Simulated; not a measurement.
# MgGeP2: one candidate structure

Aim: relax MgGeP2 from this start, structure listed in a database for this formula (I-42d, No. 122), and see where it ends.

Method: DFT PBE, scalar-relativistic, plane waves, PAW.

### 1 Starting point

Symmetry: I-42d, No. 122, tetragonal system. Conventional cell: a = 5.759 Å, b = 5.759 Å, c = 10.624 Å, α = 90.00°, β = 90.00°, γ = 90.00°. Mg (site symmetry -4) is surrounded by 4 P at 2.54 Å. Ge (site symmetry -4) has 4 P at 2.33 Å in its first shell of neighbours. P (site symmetry 2) is surrounded by 2 Ge at 2.33 Å and 2 Mg at 2.54 Å.

As a file:

```cif
data_structure
_symmetry_space_group_name_H-M 'I-42d'
_symmetry_Int_Tables_number 122
_cell_length_a 5.7593
_cell_length_b 5.7593
_cell_length_c 10.6241
_cell_angle_alpha 90.000
_cell_angle_beta 90.000
_cell_angle_gamma 90.000
_cell_volume 352.39
loop_
_atom_site_label
_atom_site_type_symbol
_atom_site_symmetry_multiplicity
_atom_site_Wyckoff_symbol
_atom_site_fract_x
_atom_site_fract_y
_atom_site_fract_z
_atom_site_occupancy
Mg1 Mg 4 b 0.50000 0.50000 0.00000 1
Ge1 Ge 4 a 0.00000 0.00000 0.00000 1
P1 P 8 d 0.78044 0.75000 0.12500 1
```

### 2 Quick check of gap, pressure and forces

Input file input.yaml:

```yaml
crystal:
  lattice:
    - [-2.8796417686, 2.8796417686, 5.3120331278]
    - [2.8796417686, -2.8796417686, 5.3120331278]
    - [2.8796417686, 2.8796417686, -5.3120331278]
  atoms:
    - { symbol: Mg, position: [0.5, 0.5, 0.0] }
    - { symbol: Mg, position: [0.25, 0.75, 0.5] }
    - { symbol: Ge, position: [0.0, 0.0, 0.0] }
    - { symbol: Ge, position: [0.75, 0.25, 0.5] }
    - { symbol: P, position: [0.875, 0.90543686, 0.53043686] }
    - { symbol: P, position: [0.375, 0.34456314, 0.46956314] }
    - { symbol: P, position: [0.09456314, 0.625, 0.96956314] }
    - { symbol: P, position: [0.65543686, 0.125, 0.03043686] }
basis:
  ecutwfc: 420
kpoints:
  mp_grid: { grid: [4, 4, 4] }
hamiltonian:
  xc: pbe
scf:
  occupations: { method: gaussian, width: 0.1 }
  lower_state_search: "off"
output:
  forces: true
  stress: true
  eigenvalues: true
```

Run with:

```sh
$ dft run input.yaml --threads 1 --pin off --max-ram 2560MiB --backend cpu --events-out ev --progress --plain --runs-dir out
```

What it wrote, cut to the lines that bear on the results:

```text
Warning: RAYON_NUM_THREADS=1 ignored (pool sized by the plan → 1); use --threads N
[...]
Pseudopotentials: kind: paw
Pseudopotential: Mg, paw, valence charge 10, recommended cutoff 420 eV (normal), Mg.paw
Pseudopotential: Ge, paw, valence charge 14, recommended cutoff 420 eV (normal), Ge.paw
Pseudopotential: P, paw, valence charge 5, recommended cutoff 420 eV (normal), P.paw
Functional definition: PBE
[...]
Crystal: 8 atoms, lattice volume = 176.197 Å³
Basis set: ecut = 420 eV, 3489 PW (Γ), exchange–correlation on 90×90×90 points (8 copies of the dense FFT grid, shifted against one another)
Bands: 42, of which v1, the nominal top of the filled ones, is band 34 counted from 1 (33 counted from 0)
Symmetry: 8 space group operations
Space group: I-42d (ITA 122), of the structure as read, at distance tolerance 5.6e-5 Å
k-points: 13 of 64 (time reversal used)
[...]
SCF iter   1: F=—  HF=-15462.900395 eV  |F-HF|=—  |Δ(HF+E_count)|=         —  Δρ=1.03e-3  dr2=1.55e-3  ethr=1.77e-3  ⟨swp⟩=7.9  Hψ=2474  notcnv=0
[...]
SCF iter   7: F=-15462.896356 eV  HF=-15462.896356 eV  |F-HF|=1.90e-9  |Δ(HF+E_count)|=   5.16e-8  Δρ=3.98e-6  dr2=1.53e-8  ethr=1.47e-10  ⟨swp⟩=9.0  Hψ=2297  notcnv=0
[...]
SCF converged after 7 iterations
Free energy (F): -15462.896356 eV
[...]
E sigma→0 (E₀):  -15462.896356 eV
Fermi energy:    6.486342 eV
[...]
--- Forces (eV/Å), atoms counted from 1 ---
  atom   1  Mg     0.00000000     0.00000000     0.00000000
  atom   2  Mg     0.00000000    -0.00000000     0.00000000
  atom   3  Ge    -0.00000000    -0.00000000     0.00000000
  atom   4  Ge    -0.00000000     0.00000000     0.00000000
  atom   5  P     -0.15806365     0.00000000    -0.00000000
  atom   6  P      0.15806365     0.00000000    -0.00000000
  atom   7  P     -0.00000000     0.15806365    -0.00000000
  atom   8  P     -0.00000000    -0.15806365     0.00000000
[...]
--- Stress (GPa, compression-positive) ---
        1.855573      -0.000000      -0.000000
       -0.000000       1.855573      -0.000000
        0.000000      -0.000000       1.683738
  P = ⅓ Tr σ = 1.7983 GPa (17.983 kbar)
--- Band table (eV; the first three rows and the last of 13) ---
[...]
```

It took 8.7 s on 1 thread of Arm Neoverse V1, shared host; peak memory 0.39 GiB.

Read-out: pressure 1.8 GPa, largest force 0.16 eV/Å, gap on this mesh 1.48 eV. By this gap the next run takes a mesh of 8×8×8 and a smearing of 0.02 eV.

### 3 The relaxation

input.yaml: that of step 2 with these lines changed.

```diff
@@ -17,3 +17,3 @@
 kpoints:
-  mp_grid: { grid: [4, 4, 4] }
+  mp_grid: { grid: [8, 8, 8] }
 hamiltonian:
@@ -21,4 +21,3 @@
 scf:
-  occupations: { method: gaussian, width: 0.1 }
-  lower_state_search: "off"
+  occupations: { method: gaussian, width: 0.02 }
 output:
@@ -27 +26,6 @@
   eigenvalues: true
+relax:
+  adjacent_minimum: "off"
+  f_tol: 0.01
+  max_steps: 80
+  cell: { stress_tol: 0.05 }
```

Run with:

```sh
$ dft run input.yaml --threads 1 --pin off --max-ram 2560MiB --backend cpu --events-out ev --progress --plain --runs-dir out
```

What it wrote:

```text
Warning: RAYON_NUM_THREADS=1 ignored (pool sized by the plan → 1); use --threads N
Engine: dft, aarch64-unknown-linux-gnu
Pseudopotentials: kind: paw
Pseudopotential: Mg, paw, valence charge 10, recommended cutoff 420 eV (normal), Mg.paw
Pseudopotential: Ge, paw, valence charge 14, recommended cutoff 420 eV (normal), Ge.paw
Pseudopotential: P, paw, valence charge 5, recommended cutoff 420 eV (normal), P.paw
Functional definition: PBE
  parameter kappa = 0.804
  parameter beta = 0.06672455060314922
  exchange = pbe_x(kappa = kappa, mu = beta*pi^2/3)
  correlation = pbe_c(beta = beta)
Crystal: 8 atoms, lattice volume = 176.197 Å³
Basis set: ecut = 420 eV, 3489 PW (Γ), exchange–correlation on 90×90×90 points (8 copies of the dense FFT grid, shifted against one another)
Bands: 42, of which v1, the nominal top of the filled ones, is band 34 counted from 1 (33 counted from 0)
Symmetry: 8 space group operations
Space group: I-42d (ITA 122), of the structure as read, at distance tolerance 5.6e-5 Å
k-points: 59 of 512 (time reversal used)
Non-local potential: Mg, projectors of the file, l = 0: 3, l = 1: 2, l = 2: 1
Non-local potential: Ge, projectors of the file, l = 0: 2, l = 1: 2, l = 2: 3, l = 3: 1
Non-local potential: P, projectors of the file, l = 0: 2, l = 1: 2, l = 2: 2
PAW form: soft (Blöchl's): semilocal exchange-correlation on the pseudo side does not see the compensation charge
PAW one-centre angular grid: Mg, 110 points (default); XC on 64 Gauss nodes
PAW one-centre angular grid: Ge, 590 points (default); XC on 64 Gauss nodes
PAW one-centre angular grid: P, 110 points (default); XC on 64 Gauss nodes
Initial density: superposition of atomic densities (neutral atoms: chi_scale 0, normalization atom), corrected by the library's trained network
Initial wavefunctions: pseudopotential atomic-orbital guess
Functional: x = pbe(κ = 0.804, μ = 0.2195149727645171), c = pbe(β = 0.06672455060314922)
SCF iter   1: F=—  HF=-15462.903104 eV  |F-HF|=—  |Δ(HF+E_count)|=         —  Δρ=1.04e-3  dr2=1.59e-3  ethr=1.77e-3  ⟨swp⟩=8.3  Hψ=11355  notcnv=0  defer=1
preconditioner: auto → Resta (q_TF=auto, 2.328 Å⁻¹)  ε∞=4.5  [insulator: Δε(μ)=1.470 eV  Ē_g=8.414 eV  σ=0.020 eV  W_gap=1.00  n_scr=34 (ndim 8)  ℏωp=15.8 eV  f_vac=0.003  D(μ)=0.00/eV (n_scr^D=0)  ε∞_Penn≈4.5]
SCF iter   2: F=—  HF=-15462.899067 eV  |F-HF|=—  |Δ(HF+E_count)|=   4.04e-3  Δρ=6.09e-4  dr2=5.49e-4  ethr=2.34e-6  ⟨swp⟩=3.0  Hψ=5750  notcnv=0  defer=149
SCF iter   3: F=—  HF=-15462.899167 eV  |F-HF|=—  |Δ(HF+E_count)|=   9.96e-5  Δρ=2.08e-4  dr2=6.06e-5  ethr=8.08e-7  ⟨swp⟩=2.0  Hψ=4210  notcnv=0  defer=149
SCF iter   4: F=—  HF=-15462.899186 eV  |F-HF|=—  |Δ(HF+E_count)|=   1.94e-5  Δρ=8.63e-5  dr2=9.57e-6  ethr=8.91e-8  ⟨swp⟩=2.0  Hψ=4323  notcnv=0  defer=149
SCF iter   5: F=—  HF=-15462.899186 eV  |F-HF|=—  |Δ(HF+E_count)|=   5.97e-7  Δρ=4.38e-5  dr2=2.63e-6  ethr=1.41e-8  ⟨swp⟩=2.0  Hψ=4321  notcnv=0  defer=149
SCF iter   6: F=—  HF=-15462.899187 eV  |F-HF|=—  |Δ(HF+E_count)|=   1.13e-6  Δρ=9.92e-6  dr2=1.36e-7  ethr=3.86e-9  ⟨swp⟩=2.0  Hψ=4328  notcnv=0  defer=149
SCF iter   7: F=-15462.899187 eV  HF=-15462.899187 eV  |F-HF|=1.67e-9  |Δ(HF+E_count)|=   4.35e-8  Δρ=3.93e-6  dr2=1.53e-8  ethr=1.47e-10  ⟨swp⟩=11.4  Hψ=11178  notcnv=0
SCF 1 converged in 7 iterations: F = -15462.899187 eV  dr2 = 1.53e-8
relax step   1: F+E_penalty+E_count = -15462.89918705 eV  Δ(F+E_penalty+E_count) = +0.000e0 eV  max|allowed force component| = 1.606e-1 eV/Å  Δτ_max = 0.0000 Å  P = +1.808 GPa  Ω = 176.197 Å³  (7 SCF iters, dr2 threshold 1.00e-7 eV, accepted)
Crystal: 8 atoms, lattice volume = 179.692 Å³
Basis set: ecut = 420 eV, 3529 PW (Γ), exchange–correlation on 90×90×90 points (8 copies of the dense FFT grid, shifted against one another)
Initial density: handed on by an earlier stage of this run
Initial wavefunctions: those handed on with the density
iter 1 solved again at ethr=4.69e-6 eV; its pass at ethr=3.10e-3 eV (dr2=3.19e-3 eV) is discarded
SCF iter   1: F=—  HF=-15462.925352 eV  |F-HF|=—  |Δ(HF+E_count)|=         —  Δρ=1.03e-3  dr2=3.20e-3  ethr=4.69e-6  ⟨swp⟩=2.9  Hψ=12611  notcnv=0
preconditioner: auto → Resta (q_TF=auto, 2.320 Å⁻¹)  ε∞=4.5  [insulator: Δε(μ)=1.499 eV  Ē_g=8.324 eV  σ=0.020 eV  W_gap=1.00  n_scr=34 (ndim 8)  ℏωp=15.7 eV  f_vac=0.008  D(μ)=0.00/eV (n_scr^D=0)  ε∞_Penn≈4.5]
SCF iter   2: F=—  HF=-15462.924680 eV  |F-HF|=—  |Δ(HF+E_count)|=   6.72e-4  Δρ=5.44e-4  dr2=8.37e-4  ethr=4.69e-6  ⟨swp⟩=2.2  Hψ=3111  notcnv=0
SCF iter   3: F=—  HF=-15462.924596 eV  |F-HF|=—  |Δ(HF+E_count)|=   8.37e-5  Δρ=1.42e-4  dr2=6.41e-5  ethr=1.23e-6  ⟨swp⟩=2.3  Hψ=3334  notcnv=0
SCF iter   4: F=—  HF=-15462.924660 eV  |F-HF|=—  |Δ(HF+E_count)|=   6.31e-5  Δρ=6.87e-5  dr2=8.25e-6  ethr=9.43e-8  ⟨swp⟩=2.0  Hψ=4012  notcnv=0
SCF iter   5: F=—  HF=-15462.924657 eV  |F-HF|=—  |Δ(HF+E_count)|=   2.57e-6  Δρ=2.67e-5  dr2=1.11e-6  ethr=1.21e-8  ⟨swp⟩=2.0  Hψ=3981  notcnv=0
SCF iter   6: F=-15462.924659 eV  HF=-15462.924659 eV  |F-HF|=4.27e-8  |Δ(HF+E_count)|=   2.29e-6  Δρ=3.08e-6  dr2=1.92e-8  ethr=1.18e-9  ⟨swp⟩=7.4  Hψ=10364  notcnv=0
SCF 2 converged in 6 iterations: F = -15462.924659 eV  dr2 = 1.92e-8
relax step   2: F+E_penalty+E_count = -15462.92465932 eV  Δ(F+E_penalty+E_count) = -2.547e-2 eV  max|allowed force component| = 6.097e-2 eV/Å  Δτ_max = 0.0052 Å  P = +0.380 GPa  Ω = 179.692 Å³  energy of the carried Pulay correction = -4.039e-4 eV  (6 SCF iters, dr2 threshold 8.00e-7 eV, accepted)
Crystal: 8 atoms, lattice volume = 180.610 Å³
Basis set: ecut = 420 eV, 3537 PW (Γ), exchange–correlation on 90×90×90 points (8 copies of the dense FFT grid, shifted against one another)
iter 1 solved again at ethr=3.93e-7 eV; its pass at ethr=3.10e-3 eV (dr2=2.67e-4 eV) is discarded
SCF iter   1: F=—  HF=-15462.926399 eV  |F-HF|=—  |Δ(HF+E_count)|=         —  Δρ=3.38e-4  dr2=2.63e-4  ethr=3.93e-7  ⟨swp⟩=3.2  Hψ=12315  notcnv=0
preconditioner: auto → Resta (q_TF=auto, 2.318 Å⁻¹)  ε∞=4.5  [insulator: Δε(μ)=1.516 eV  Ē_g=8.300 eV  σ=0.020 eV  W_gap=1.00  n_scr=34 (ndim 8)  ℏωp=15.6 eV  f_vac=0.006  D(μ)=0.00/eV (n_scr^D=0)  ε∞_Penn≈4.5]
SCF iter   2: F=—  HF=-15462.926358 eV  |F-HF|=—  |Δ(HF+E_count)|=   4.15e-5  Δρ=1.82e-4  dr2=7.18e-5  ethr=3.87e-7  ⟨swp⟩=2.2  Hψ=2979  notcnv=0
SCF iter   3: F=—  HF=-15462.926356 eV  |F-HF|=—  |Δ(HF+E_count)|=   1.46e-6  Δρ=3.58e-5  dr2=3.44e-6  ethr=1.06e-7  ⟨swp⟩=2.0  Hψ=3188  notcnv=0
SCF iter   4: F=—  HF=-15462.926358 eV  |F-HF|=—  |Δ(HF+E_count)|=   1.64e-6  Δρ=1.53e-5  dr2=4.71e-7  ethr=5.94e-10  ⟨swp⟩=7.4  Hψ=11940  notcnv=0
SCF iter   5: F=-15462.926358 eV  HF=-15462.926358 eV  |F-HF|=1.23e-7  |Δ(HF+E_count)|=   8.64e-8  Δρ=6.84e-6  dr2=9.23e-8  ethr=5.94e-10  ⟨swp⟩=5.0  Hψ=8503  notcnv=0
SCF 3 converged in 5 iterations: F = -15462.926358 eV  dr2 = 9.23e-8
relax step   3: F+E_penalty+E_count = -15462.92635790 eV  Δ(F+E_penalty+E_count) = -1.699e-3 eV  max|allowed force component| = 5.446e-3 eV/Å  Δτ_max = 0.0046 Å  P = +0.015 GPa  Ω = 180.610 Å³  energy of the carried Pulay correction = -5.087e-4 eV  (5 SCF iters, dr2 threshold 4.04e-7 eV, accepted)
Crystal: 8 atoms, lattice volume = 180.682 Å³
iter 1 solved again at ethr=1.51e-8 eV; its pass at ethr=3.10e-3 eV (dr2=1.03e-5 eV) is discarded
SCF iter   1: F=—  HF=-15462.926358 eV  |F-HF|=—  |Δ(HF+E_count)|=         —  Δρ=7.14e-5  dr2=1.17e-5  ethr=1.51e-8  ⟨swp⟩=3.0  Hψ=12095  notcnv=0
preconditioner: auto → Resta (q_TF=auto, 2.318 Å⁻¹)  ε∞=4.5  [insulator: Δε(μ)=1.526 eV  Ē_g=8.299 eV  σ=0.020 eV  W_gap=1.00  n_scr=34 (ndim 8)  ℏωp=15.6 eV  f_vac=0.006  D(μ)=0.00/eV (n_scr^D=0)  ε∞_Penn≈4.5]
SCF iter   2: F=—  HF=-15462.926358 eV  |F-HF|=—  |Δ(HF+E_count)|=   1.16e-7  Δρ=4.27e-5  dr2=3.95e-6  ethr=1.51e-8  ⟨swp⟩=1.5  Hψ=2595  notcnv=0
SCF iter   3: F=—  HF=-15462.926400 eV  |F-HF|=—  |Δ(HF+E_count)|=   4.17e-5  Δρ=6.98e-6  dr2=1.16e-7  ethr=5.80e-9  ⟨swp⟩=2.0  Hψ=3248  notcnv=0
SCF iter   4: F=-15462.926400 eV  HF=-15462.926400 eV  |F-HF|=3.92e-9  |Δ(HF+E_count)|=   6.46e-8  Δρ=1.82e-6  dr2=4.92e-9  ethr=1.06e-11  ⟨swp⟩=4.5  Hψ=12057  notcnv=0
SCF 4 converged in 4 iterations: F = -15462.926400 eV  dr2 = 4.92e-9
relax step   4: F+E_penalty+E_count = -15462.92639976 eV  Δ(F+E_penalty+E_count) = -4.186e-5 eV  max|allowed force component| = 1.373e-3 eV/Å  Δτ_max = 0.0006 Å  P = -0.008 GPa  Ω = 180.682 Å³  energy of the carried Pulay correction = -5.169e-4 eV  (4 SCF iters, dr2 threshold 7.23e-9 eV, accepted)
Basis set: ecut = 420 eV, 3537 PW (Γ), exchange–correlation on 96×96×96 points (8 copies of the dense FFT grid, shifted against one another)
Initial wavefunctions: pseudopotential atomic-orbital guess (no wavefunctions were taken with the density)
iter 1 solved again at ethr=6.58e-8 eV; its pass at ethr=3.10e-3 eV (dr2=4.47e-5 eV) is discarded
SCF iter   1: F=—  HF=-15462.914581 eV  |F-HF|=—  |Δ(HF+E_count)|=         —  Δρ=5.37e-4  dr2=1.52e-5  ethr=6.58e-8  ⟨swp⟩=4.0  Hψ=19136  notcnv=0
preconditioner: auto → Resta (q_TF=auto, 2.318 Å⁻¹)  ε∞=4.5  [insulator: Δε(μ)=1.529 eV  Ē_g=8.301 eV  σ=0.020 eV  W_gap=1.00  n_scr=34 (ndim 8)  ℏωp=15.6 eV  f_vac=0.006  D(μ)=0.00/eV (n_scr^D=0)  ε∞_Penn≈4.5]
SCF iter   2: F=—  HF=-15462.923826 eV  |F-HF|=—  |Δ(HF+E_count)|=   9.25e-3  Δρ=2.71e-4  dr2=2.94e-6  ethr=2.24e-8  ⟨swp⟩=2.0  Hψ=3424  notcnv=0
SCF iter   3: F=—  HF=-15462.926827 eV  |F-HF|=—  |Δ(HF+E_count)|=   3.00e-3  Δρ=5.62e-5  dr2=2.88e-7  ethr=4.32e-9  ⟨swp⟩=2.5  Hψ=3475  notcnv=0
SCF iter   4: F=—  HF=-15462.926956 eV  |F-HF|=—  |Δ(HF+E_count)|=   1.29e-4  Δρ=5.35e-6  dr2=3.63e-8  ethr=4.24e-10  ⟨swp⟩=2.1  Hψ=4034  notcnv=0
SCF iter   5: F=—  HF=-15462.926957 eV  |F-HF|=—  |Δ(HF+E_count)|=   7.26e-7  Δρ=1.91e-6  dr2=1.09e-8  ethr=5.33e-11  ⟨swp⟩=2.0  Hψ=3950  notcnv=0
SCF iter   6: F=—  HF=-15462.926957 eV  |F-HF|=—  |Δ(HF+E_count)|=   2.20e-8  Δρ=7.80e-7  dr2=2.29e-9  ethr=1.61e-11  ⟨swp⟩=2.0  Hψ=4018  notcnv=0
SCF iter   7: F=-15462.926957 eV  HF=-15462.926957 eV  |F-HF|=7.28e-12  |Δ(HF+E_count)|=   2.68e-9  Δρ=9.93e-8  dr2=2.26e-11  ethr=1.00e-12  ⟨swp⟩=5.1  Hψ=11938  notcnv=0
SCF 5 converged in 7 iterations: F = -15462.926957 eV  dr2 = 2.26e-11
relax step   5: F+E_penalty+E_count = -15462.92695666 eV  Δ(F+E_penalty+E_count) = -5.569e-4 eV  max|allowed force component| = 1.293e-3 eV/Å  Δτ_max = 0.0000 Å  P = -0.004 GPa  Ω = 180.682 Å³  stress off target by 1.06e-2 GPa  SCF on the basis re-selected at this cell (its energy is not comparable with the rows above)  (7 SCF iters)
basis re-selected at this cell: Δ(F+E_penalty+E_count) = -5.569e-4 eV, ΔP = +0.004 GPa vs the last step (what re-selecting the basis moved, of the pressure what is left beyond the Pulay correction that the steps carried, after the strain that the cell walked since its last selection, with what the two solves' SCF thresholds leave and, on support functions, any second-order correction that the steps lacked; it is no measure of the basis error at this ecutwfc). The dense FFT grid was sized anew with the basis: this SCF ran on 48×48×48 points, the steps before it on 45×45×45, so part of this shift can come from that change (see relax.cell in the input reference). This SCF's stress stands 1.06e-2 GPa from its target on what of the cell is left free (relax.cell.stress_tol is 5.00e-2 GPa) and its largest allowed force component is 1.29e-3 eV/Å (relax.f_tol is 1.00e-2 eV/Å): within both
SCF converged after 7 iterations
Free energy (F): -15462.926957 eV
Harris-Foulkes:  -15462.926957 eV  (|F-HF|=7.28e-12)
Internal energy: -15462.926957 eV  (E = F + TS)
E sigma→0 (E₀):  -15462.926957 eV
Fermi energy:    6.249100 eV
--- Per-component energies (eV) ---
  E_band       = -1068.310066
  E_kinetic    = 651.937056
  E_local      = -9212.703630  (includes V_loc(G=0)·N_el)
  E_nonlocal   = 1165.961947
  E_hartree    = 3743.180392
  E_xc         = -453.586400
  E_vxc        = -445.021061  (∫ρ·V_xc dr)
  E_paw        = -6903.870153  (= ΣΔE_a)
  E_vpaw       = -714.845810  (= ΣTr[D̂ρ^β])
  E_aug_tail   = 0.000609  (compensation charges beyond the density's cutoff)
  E_ewald      = -4453.846777
  E_smearing   = -0.000000  (= −TS)
  E_closure    = 0.000000  (closes the sum)
  Σ components = -15462.926957   (vs F -15462.926957, Δ=0.00e0)
--- Forces (eV/Å), atoms counted from 1 ---
  atom   1  Mg     0.00000000     0.00000000    -0.00000000
  atom   2  Mg     0.00000000     0.00000000     0.00000000
  atom   3  Ge     0.00000000    -0.00000000     0.00000000
  atom   4  Ge     0.00000000    -0.00000000     0.00000000
  atom   5  P     -0.00129277     0.00000000     0.00000000
  atom   6  P      0.00129277     0.00000000     0.00000000
  atom   7  P      0.00000000     0.00129277     0.00000000
  atom   8  P      0.00000000    -0.00129277    -0.00000000
  max |Σ_I F_I| component: 1.39e-16 eV/Å
--- Stress (GPa, compression-positive) ---
       -0.010575       0.000000      -0.000000
        0.000000      -0.010575       0.000000
       -0.000000       0.000000       0.008984
  P = ⅓ Tr σ = -0.0041 GPa (-0.041 kbar)
--- Band table (eV; the first three rows and the last of 59) ---
  k-point 0: bands = ["-69.4189", "-69.4188", "-36.1994", "-36.1982", "-36.1613", "-36.1613", "-36.1607", "-36.1607", "-18.9790", "-18.9789", "-18.9789", "-18.9742", "-18.9708", "-18.9708", "-18.9498", "-18.9469", "-18.9464", "-18.9440", "-6.7882", "-3.8967", "-3.8967", "-3.7988", "-3.3623", "-0.0111", "1.6841", "1.6841", "1.9825", "2.4262", "2.6451", "3.6999", "3.6999", "5.2818", "5.2818", "5.4860", "7.0122", "7.0894", "7.6200", "9.0963", "9.0963", "9.2585", "10.3471", "10.3471"]
  k-point 1: bands = ["-69.4189", "-69.4188", "-36.1993", "-36.1983", "-36.1613", "-36.1613", "-36.1607", "-36.1607", "-18.9792", "-18.9788", "-18.9783", "-18.9742", "-18.9711", "-18.9711", "-18.9496", "-18.9469", "-18.9463", "-18.9441", "-6.7084", "-4.2828", "-3.9706", "-3.8169", "-2.9611", "-0.0982", "1.6153", "1.7343", "2.2752", "2.3371", "2.8230", "3.6684", "3.7902", "4.6089", "5.2227", "5.2373", "7.2742", "7.5382", "8.0827", "9.0854", "9.0871", "9.4825", "10.0745", "10.2407"]
  k-point 2: bands = ["-69.4188", "-69.4188", "-36.1992", "-36.1984", "-36.1612", "-36.1612", "-36.1608", "-36.1608", "-18.9791", "-18.9786", "-18.9774", "-18.9743", "-18.9718", "-18.9717", "-18.9492", "-18.9472", "-18.9461", "-18.9443", "-6.4800", "-4.8017", "-4.1181", "-3.8967", "-2.3853", "-0.3856", "1.6339", "1.8703", "2.0873", "2.7398", "3.3837", "3.3892", "3.9462", "4.4337", "4.6004", "5.1188", "7.5445", "7.6726", "8.8177", "9.2885", "9.3575", "9.4956", "10.2284", "10.6745"]
  k-point 58: bands = ["-69.4188", "-69.4188", "-36.1988", "-36.1988", "-36.1614", "-36.1614", "-36.1606", "-36.1606", "-18.9800", "-18.9800", "-18.9766", "-18.9766", "-18.9696", "-18.9696", "-18.9491", "-18.9491", "-18.9445", "-18.9445", "-5.9055", "-5.9055", "-3.9578", "-3.9578", "-1.1599", "-1.1599", "2.3558", "2.3558", "2.6677", "2.6677", "3.4803", "3.4803", "3.7263", "3.7263", "4.7350", "4.7350", "7.0128", "7.0128", "7.4228", "7.4228", "9.0011", "9.0011", "9.7606", "9.7606"]
--- Relaxed structure (4 steps of the walk, 4 accepted, 1 SCFs on fresh bases) ---
  F+E_penalty+E_count = -15462.92695666 eV   max|allowed force component| = 1.293e-3 eV/Å   (the final SCF, on the basis selected at the relaxed cell)
  cell:  # Å, volume = 180.6824 Å³
    - [-2.9008756815606604, 2.9008756815606604, 5.367814957905507]
    - [2.9008756815606604, -2.9008756815606604, 5.367814957905507]
    - [2.9008756815606604, 2.9008756815606604, -5.367814957905507]
  atoms:
    - { symbol: Mg, position: [0.5000000000000001, 0.5000000000000001, 1.3240768367662246e-34] }
    - { symbol: Mg, position: [0.25, 0.75, 0.49999999999999994] }
    - { symbol: Ge, position: [1.8825295984864762e-20, -1.8825295984865084e-20, -3.0393581934861066e-34] }
    - { symbol: Ge, position: [0.75, 0.25, 0.49999999999999994] }
    - { symbol: P, position: [0.875, 0.9036343715757267, 0.5286343715757267] }
    - { symbol: P, position: [0.375, 0.3463656284242733, 0.4713656284242733] }
    - { symbol: P, position: [0.09636562842427335, 0.6250000000000001, 0.9713656284242735] }
    - { symbol: P, position: [0.6536343715757267, 0.12500000000000003, 0.028634371575726708] }
```

Wall time 4.2 min (1 thread of Arm Neoverse V1, shared host); peak memory 0.67 GiB.

Step by step:

| step | E - E(step 1) (eV/cell) | largest force component (eV/Å) | pressure (GPa) | volume (Å³) |
| --- | --- | --- | --- | --- |
| 1 | 0.0000 | 0.1606 | 1.81 | 176.20 |
| 2 | -0.0255 | 0.0610 | 0.38 | 179.69 |
| 3 | -0.0272 | 0.0054 | 0.02 | 180.61 |
| 4 | -0.0272 | 0.0014 | -0.01 | 180.68 |
| 5 | -0.0278 | 0.0013 | 0.00 | 180.68 |

Step 1 is the start. Step 5 repeats the geometry before it on a plane-wave basis chosen anew for that cell, so its energy need not be comparable with the rows above.

Lengths and angles in the start's conventional setting:

|  | before | after | change |
| --- | --- | --- | --- |
| a (Å) | 5.759 | 5.802 | +0.7 % |
| b (Å) | 5.759 | 5.802 | +0.7 % |
| c (Å) | 10.624 | 10.736 | +1.1 % |
| volume (Å³/atom) | 22.02 | 22.59 | +2.5 % |
| shortest distance (Å) | 2.331 | 2.357 | +1.1 % |
| space group (0.01 Å) | I-42d | I-42d | same |

Forces and stress were held to the start's 8 operations: a distortion of lower symmetry was not tested.

(Continued in part 2 of 2.)
